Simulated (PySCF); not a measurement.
**Th⁸⁰⁺, Th⁸¹⁺, Th⁸²⁺: ionisation energies in even-tempered 17s10p5d5f4g**

Aim: the ionisation energy of thorium from differences of total energies, at each level of theory, and how far each lands from the tabulated value where there is one.

The numbers are computed with PySCF 2.14.0 (unrestricted determinants in a Gaussian basis, no spin-orbit coupling in the energies), except any that are marked as measured or tabulated.

## (1) What is computed

| Item | Value |
| --- | --- |
| Element | thorium (Z = 90) |
| Basis | an even-tempered Gaussian basis (17 s from 66 bohr⁻², ratio 2.2; 10 p from 86 bohr⁻², ratio 2.2; 5 d from 330 bohr⁻², ratio 2.4; 5 f from 500 bohr⁻², ratio 2.4; 4 g from 750 bohr⁻², ratio 2.4) |
| Hamiltonian | the non-relativistic Hamiltonian (point nucleus) |
| State 1 | Th⁸⁰⁺: [Ne], closed-shell 1S |
| State 2 | Th⁸¹⁺: [He] 2s2 2p5, 2P determinant |
| State 3 | Th⁸²⁺: [He] 2s2 2p4, high-spin 3P determinant |
| Methods | UHF, LDA, PBE, PBE0, r2SCAN, TPSS, BP86, MP2 |
| Core shells frozen in the correlated runs | all electrons: nothing (for Th⁸⁰⁺) |

The outer shells:

Th80+ [Ne]
```
[He] core
2s [↑↓]
2p [↑↓][↑↓][↑↓]
```

Th81+ [He] 2s2 2p5
```
[He] core
2s [↑↓]
2p [↑↓][↑↓][↑ ]
```

Th82+ [He] 2s2 2p4
```
[He] core
2s [↑↓]
2p [↑↓][↑ ][↑ ]
```

One driver process ran all states and methods and kept the integrals in memory. Each run is shown as a PySCF script that sums up its settings (the driver passes frozen orbitals as a list and adds second-order terms of double hybrids); the logs are those of the runs themselves. The driver starts from symmetry-adapted Hartree-Fock orbitals, holds the occupation by maximum overlap and uses a logarithmic radial grid for functionals, so a plain start would take other cycles.

The integrals over 143 functions and the set-up took 4.3 s of CPU time.

## (2) Th⁸⁰⁺: the ladder of methods

**UHF**

File input.py:

```python
from pyscf import gto, scf, dft, mp, cc
mol = gto.M(atom="Th 0 0 0", charge=80, spin=0, symmetry="D2h",
            basis=gto.etbs([(0, 17, 66, 2.2), (1, 10, 86, 2.2), (2, 5, 330, 2.4), (3, 5, 500, 2.4), (4, 4, 750, 2.4)]))
mf = scf.UHF(mol)
mf.irrep_nelec = {'Ag': (2, 2), 'B1u': (1, 1), 'B2u': (1, 1), 'B3u': (1, 1)}
mf.kernel()
```

The program printed:

```text
damping factor = 0
level_shift factor = 0
DIIS = <class 'pyscf.scf.diis.CDIIS'>
diis_start_cycle = 1
diis_space = 10
diis_damp = 0
SCF conv_tol = 1e-09
SCF conv_tol_grad = None
number electrons alpha = 5  beta = 5
cycle= 1 E= -15426.1535564386  delta_E= -1.64e-11  |g|= 4.8e-08  |ddm|= 3e-08
converged SCF energy = -15426.1535564386  <S^2> = 5.3290705e-15  2S+1 = 1
```

CPU time 13 s on a shared host, the integrals not counted.

Orbital energies by shell (radii are means over both spins):

| shell | electrons | mean orbital energy (eV) | spread (eV) | rms radius (bohr) |
| --- | --- | --- | --- | --- |
| 1s | 2 | -104434.9 | 0 | 0.0194 |
| 2s | 2 | -24137.5 | 0 | 0.0748 |
| 2p | 6 | -23665.0 | 0 | 0.0641 |

⟨S²⟩ = 0.000, ⟨L²⟩ = 0.00.

Spin-orbit constants on these orbitals (cm⁻¹; bare nucleus, screened nucleus, mean field): 2p 10930000, 10690000, 10590000.

A non-relativistic calculation at this Z misses sizeable relativistic shifts. The p, d and f levels are scalar averages; spin-orbit coupling splits them strongly at this Z.

**LDA**

input.py, as changed from the run before:

```diff
@@ -3,3 +3,3 @@
             basis=gto.etbs([(0, 17, 66, 2.2), (1, 10, 86, 2.2), (2, 5, 330, 2.4), (3, 5, 500, 2.4), (4, 4, 750, 2.4)]))
-mf = scf.UHF(mol)
+mf = dft.UKS(mol, xc="LDA,VWN")
 mf.irrep_nelec = {'Ag': (2, 2), 'B1u': (1, 1), 'B2u': (1, 1), 'B3u': (1, 1)}
```

The program printed:

```text
damping factor = 0
level_shift factor = 0
DIIS = <class 'pyscf.scf.diis.CDIIS'>
diis_start_cycle = 1
diis_space = 10
diis_damp = 0
SCF conv_tol = 1e-09
SCF conv_tol_grad = None
number electrons alpha = 5  beta = 5
XC functionals = LDA,VWN
    P. A. M. Dirac.,  Math. Proc. Cambridge Philos. Soc. 26, 376 (1930)
    F. Bloch.,  Z. Phys. 57, 545 (1929)
    S. H. Vosko, L. Wilk, and M. Nusair.,  Can. J. Phys. 58, 1200 (1980)
cycle= 1 E= -15415.3746573517  delta_E= -0.0091  |g|= 0.0434  |ddm|= 0.00776
cycle= 2 E= -15415.3746588861  delta_E= -1.53e-06  |g|= 0.00163  |ddm|= 7.45e-05
cycle= 3 E= -15415.3746588888  delta_E= -2.75e-09  |g|= 1.18e-05  |ddm|= 2.77e-06
cycle= 4 E= -15415.3746588888  delta_E= -1.82e-11  |g|= 1.65e-08  |ddm|= 2.03e-08
converged SCF energy = -15415.3746588888  <S^2> = -4.4408921e-15  2S+1 = 1
```

CPU time 0.76 s on a shared host, the integrals not counted.

**PBE**

File input.py:

```python
from pyscf import gto, scf, dft, mp, cc
mol = gto.M(atom="Th 0 0 0", charge=80, spin=0, symmetry="D2h",
            basis=gto.etbs([(0, 17, 66, 2.2), (1, 10, 86, 2.2), (2, 5, 330, 2.4), (3, 5, 500, 2.4), (4, 4, 750, 2.4)]))
mf = dft.UKS(mol, xc="PBE")
mf.irrep_nelec = {'Ag': (2, 2), 'B1u': (1, 1), 'B2u': (1, 1), 'B3u': (1, 1)}
mf.kernel()
```

The program printed:

```text
damping factor = 0
level_shift factor = 0
DIIS = <class 'pyscf.scf.diis.CDIIS'>
diis_start_cycle = 1
diis_space = 10
diis_damp = 0
SCF conv_tol = 1e-09
SCF conv_tol_grad = None
number electrons alpha = 5  beta = 5
XC functionals = PBE
    J. P. Perdew, K. Burke, and M. Ernzerhof.,  Phys. Rev. Lett. 77, 3865 (1996)
    J. P. Perdew, K. Burke, and M. Ernzerhof.,  Phys. Rev. Lett. 78, 1396 (1997)
    J. P. Perdew, K. Burke, and M. Ernzerhof.,  Phys. Rev. Lett. 77, 3865 (1996)
    J. P. Perdew, K. Burke, and M. Ernzerhof.,  Phys. Rev. Lett. 78, 1396 (1997)
cycle= 1 E= -15424.9733796987  delta_E= -0.00515  |g|= 0.0107  |ddm|= 0.00723
cycle= 2 E= -15424.9733798296  delta_E= -1.31e-07  |g|= 0.000424  |ddm|= 2.83e-05
cycle= 3 E= -15424.9733798298  delta_E= -2.18e-10  |g|= 5.77e-06  |ddm|= 8.05e-07
converged SCF energy = -15424.9733798298  <S^2> = 1.7763568e-15  2S+1 = 1
```

It used 0.71 s of CPU time after the integrals (shared host).

**PBE0**

File input.py:

```python
from pyscf import gto, scf, dft, mp, cc
mol = gto.M(atom="Th 0 0 0", charge=80, spin=0, symmetry="D2h",
            basis=gto.etbs([(0, 17, 66, 2.2), (1, 10, 86, 2.2), (2, 5, 330, 2.4), (3, 5, 500, 2.4), (4, 4, 750, 2.4)]))
mf = dft.UKS(mol, xc="PBE0")
mf.irrep_nelec = {'Ag': (2, 2), 'B1u': (1, 1), 'B2u': (1, 1), 'B3u': (1, 1)}
mf.kernel()
```

The program printed:

```text
damping factor = 0
level_shift factor = 0
DIIS = <class 'pyscf.scf.diis.CDIIS'>
diis_start_cycle = 1
diis_space = 10
diis_damp = 0
SCF conv_tol = 1e-09
SCF conv_tol_grad = None
number electrons alpha = 5  beta = 5
XC functionals = PBE0
    C. Adamo and V. Barone.,  J. Chem. Phys. 110, 6158 (1999)
    M. Ernzerhof and G. E. Scuseria.,  J. Chem. Phys. 110, 5029 (1999)
cycle= 1 E= -15425.3802751664  delta_E= -0.00284  |g|= 0.00843  |ddm|= 0.00535
cycle= 2 E= -15425.3802752255  delta_E= -5.9e-08  |g|= 0.000219  |ddm|= 1.6e-05
cycle= 3 E= -15425.3802752255  delta_E= -7.09e-11  |g|= 5.12e-06  |ddm|= 4.15e-07
converged SCF energy = -15425.3802752255  <S^2> = 0  2S+1 = 1
```

CPU time 2.7 s on a shared host, the integrals not counted.

**r2SCAN**

File input.py:

```python
from pyscf import gto, scf, dft, mp, cc
mol = gto.M(atom="Th 0 0 0", charge=80, spin=0, symmetry="D2h",
            basis=gto.etbs([(0, 17, 66, 2.2), (1, 10, 86, 2.2), (2, 5, 330, 2.4), (3, 5, 500, 2.4), (4, 4, 750, 2.4)]))
mf = dft.UKS(mol, xc="R2SCAN")
mf.irrep_nelec = {'Ag': (2, 2), 'B1u': (1, 1), 'B2u': (1, 1), 'B3u': (1, 1)}
mf.kernel()
```

The program printed:

```text
damping factor = 0
level_shift factor = 0
DIIS = <class 'pyscf.scf.diis.CDIIS'>
diis_start_cycle = 1
diis_space = 10
diis_damp = 0
SCF conv_tol = 1e-09
SCF conv_tol_grad = None
number electrons alpha = 5  beta = 5
XC functionals = R2SCAN
    J. W. Furness, A. D. Kaplan, J. Ning, J. P. Perdew, and J. Sun.,  J. Phys. Chem. Lett. 11, 8208-8215 (2020)
    J. W. Furness, A. D. Kaplan, J. Ning, J. P. Perdew, and J. Sun.,  J. Phys. Chem. Lett. 11, 9248-9248 (2020)
    J. W. Furness, A. D. Kaplan, J. Ning, J. P. Perdew, and J. Sun.,  J. Phys. Chem. Lett. 11, 8208-8215 (2020)
    J. W. Furness, A. D. Kaplan, J. Ning, J. P. Perdew, and J. Sun.,  J. Phys. Chem. Lett. 11, 9248-9248 (2020)
cycle= 1 E= -15426.5099792838  delta_E= -0.00272  |g|= 0.00855  |ddm|= 0.0042
cycle= 2 E= -15426.5099792965  delta_E= -1.27e-08  |g|= 5.95e-05  |ddm|= 8.49e-06
cycle= 3 E= -15426.5099792965  delta_E= 5.46e-12  |g|= 1.72e-06  |ddm|= 8e-08
converged SCF energy = -15426.5099792965  <S^2> = 1.7763568e-15  2S+1 = 1
```

It used 1.9 s of CPU time after the integrals (shared host).

**TPSS**

File input.py:

```python
from pyscf import gto, scf, dft, mp, cc
mol = gto.M(atom="Th 0 0 0", charge=80, spin=0, symmetry="D2h",
            basis=gto.etbs([(0, 17, 66, 2.2), (1, 10, 86, 2.2), (2, 5, 330, 2.4), (3, 5, 500, 2.4), (4, 4, 750, 2.4)]))
mf = dft.UKS(mol, xc="TPSS")
mf.irrep_nelec = {'Ag': (2, 2), 'B1u': (1, 1), 'B2u': (1, 1), 'B3u': (1, 1)}
mf.kernel()
```

The program printed:

```text
damping factor = 0
level_shift factor = 0
DIIS = <class 'pyscf.scf.diis.CDIIS'>
diis_start_cycle = 1
diis_space = 10
diis_damp = 0
SCF conv_tol = 1e-09
SCF conv_tol_grad = None
number electrons alpha = 5  beta = 5
XC functionals = TPSS
    J. Tao, J. P. Perdew, V. N. Staroverov, and G. E. Scuseria.,  Phys. Rev. Lett. 91, 146401 (2003)
    J. P. Perdew, J. Tao, V. N. Staroverov, and G. E. Scuseria.,  J. Chem. Phys. 120, 6898 (2004)
    J. Tao, J. P. Perdew, V. N. Staroverov, and G. E. Scuseria.,  Phys. Rev. Lett. 91, 146401 (2003)
    J. P. Perdew, J. Tao, V. N. Staroverov, and G. E. Scuseria.,  J. Chem. Phys. 120, 6898 (2004)
cycle= 1 E= -15426.2344722451  delta_E= -0.00264  |g|= 0.0121  |ddm|= 0.00585
cycle= 2 E= -15426.234472397  delta_E= -1.52e-07  |g|= 0.000457  |ddm|= 2.38e-05
cycle= 3 E= -15426.2344723973  delta_E= -2.36e-10  |g|= 6.78e-06  |ddm|= 8.11e-07
converged SCF energy = -15426.2344723973  <S^2> = -2.6645353e-15  2S+1 = 1
```

CPU time 1.9 s on a shared host, the integrals not counted.

**BP86**

File input.py:

```python
from pyscf import gto, scf, dft, mp, cc
mol = gto.M(atom="Th 0 0 0", charge=80, spin=0, symmetry="D2h",
            basis=gto.etbs([(0, 17, 66, 2.2), (1, 10, 86, 2.2), (2, 5, 330, 2.4), (3, 5, 500, 2.4), (4, 4, 750, 2.4)]))
mf = dft.UKS(mol, xc="B88,P86")
mf.irrep_nelec = {'Ag': (2, 2), 'B1u': (1, 1), 'B2u': (1, 1), 'B3u': (1, 1)}
mf.kernel()
```

The program printed:

```text
damping factor = 0
level_shift factor = 0
DIIS = <class 'pyscf.scf.diis.CDIIS'>
diis_start_cycle = 1
diis_space = 10
diis_damp = 0
SCF conv_tol = 1e-09
SCF conv_tol_grad = None
number electrons alpha = 5  beta = 5
XC functionals = B88,P86
    A. D. Becke.,  Phys. Rev. A 38, 3098 (1988)
    J. P. Perdew.,  Phys. Rev. B 33, 8822 (1986)
cycle= 1 E= -15426.573698129  delta_E= -0.0048  |g|= 0.00704  |ddm|= 0.00604
cycle= 2 E= -15426.5736981432  delta_E= -1.42e-08  |g|= 5.22e-05  |ddm|= 1.19e-05
cycle= 3 E= -15426.5736981432  delta_E= -1.09e-11  |g|= 2.19e-06  |ddm|= 1.18e-07
converged SCF energy = -15426.5736981432  <S^2> = 0  2S+1 = 1
```

It used 0.72 s of CPU time after the integrals (shared host).

**MP2 (all electrons)**

File input.py:

```python
from pyscf import gto, scf, dft, mp, cc
mol = gto.M(atom="Th 0 0 0", charge=80, spin=0, symmetry="D2h",
            basis=gto.etbs([(0, 17, 66, 2.2), (1, 10, 86, 2.2), (2, 5, 330, 2.4), (3, 5, 500, 2.4), (4, 4, 750, 2.4)]))
mf = scf.UHF(mol)
mf.irrep_nelec = {'Ag': (2, 2), 'B1u': (1, 1), 'B2u': (1, 1), 'B3u': (1, 1)}
mf.kernel()
mp.UMP2(mf, frozen=[[132, 133, 134, 135, 136, 137, 138, 139, 140, 141, 142], [132, 133, 134, 135, 136, 137, 138, 139, 140, 141, 142]]).kernel()
```

This step left no log, only its results.

It used 3.6 s of CPU time after the integrals (shared host).

With 10 electrons correlated, the MP2 correlation energy is -0.39535 hartree (-0.09600 same spin, -0.29935 opposite spin); the SCS form gives -0.39122. Largest pairs of shells: 2p-2p -0.2230, 2s-2p -0.0715, 1s-2p -0.0454, 1s-1s -0.0349, 2s-2s -0.0122.

Radial density 4πr²ρ of Th⁸⁰⁺ at UHF:

| r (bohr) | density |
| --- | --- |
| 0.000287 | 0.505 |
| 0.000483 | 1.38 |
| 0.000813 | 3.68 |
| 0.00137 | 9.41 |
| 0.00230 | 22.5 |
| 0.00387 | 48.1 |
| 0.00651 | 85.0 |
| 0.0109 | 111 |
| 0.0184 | 102 |
| 0.0310 | 103 |
| 0.0521 | 129 |
| 0.0876 | 56.6 |
| 0.147 | 3.09 |
| 0.248 | 0.00630 |

(Part 1 of 3 ends here.)
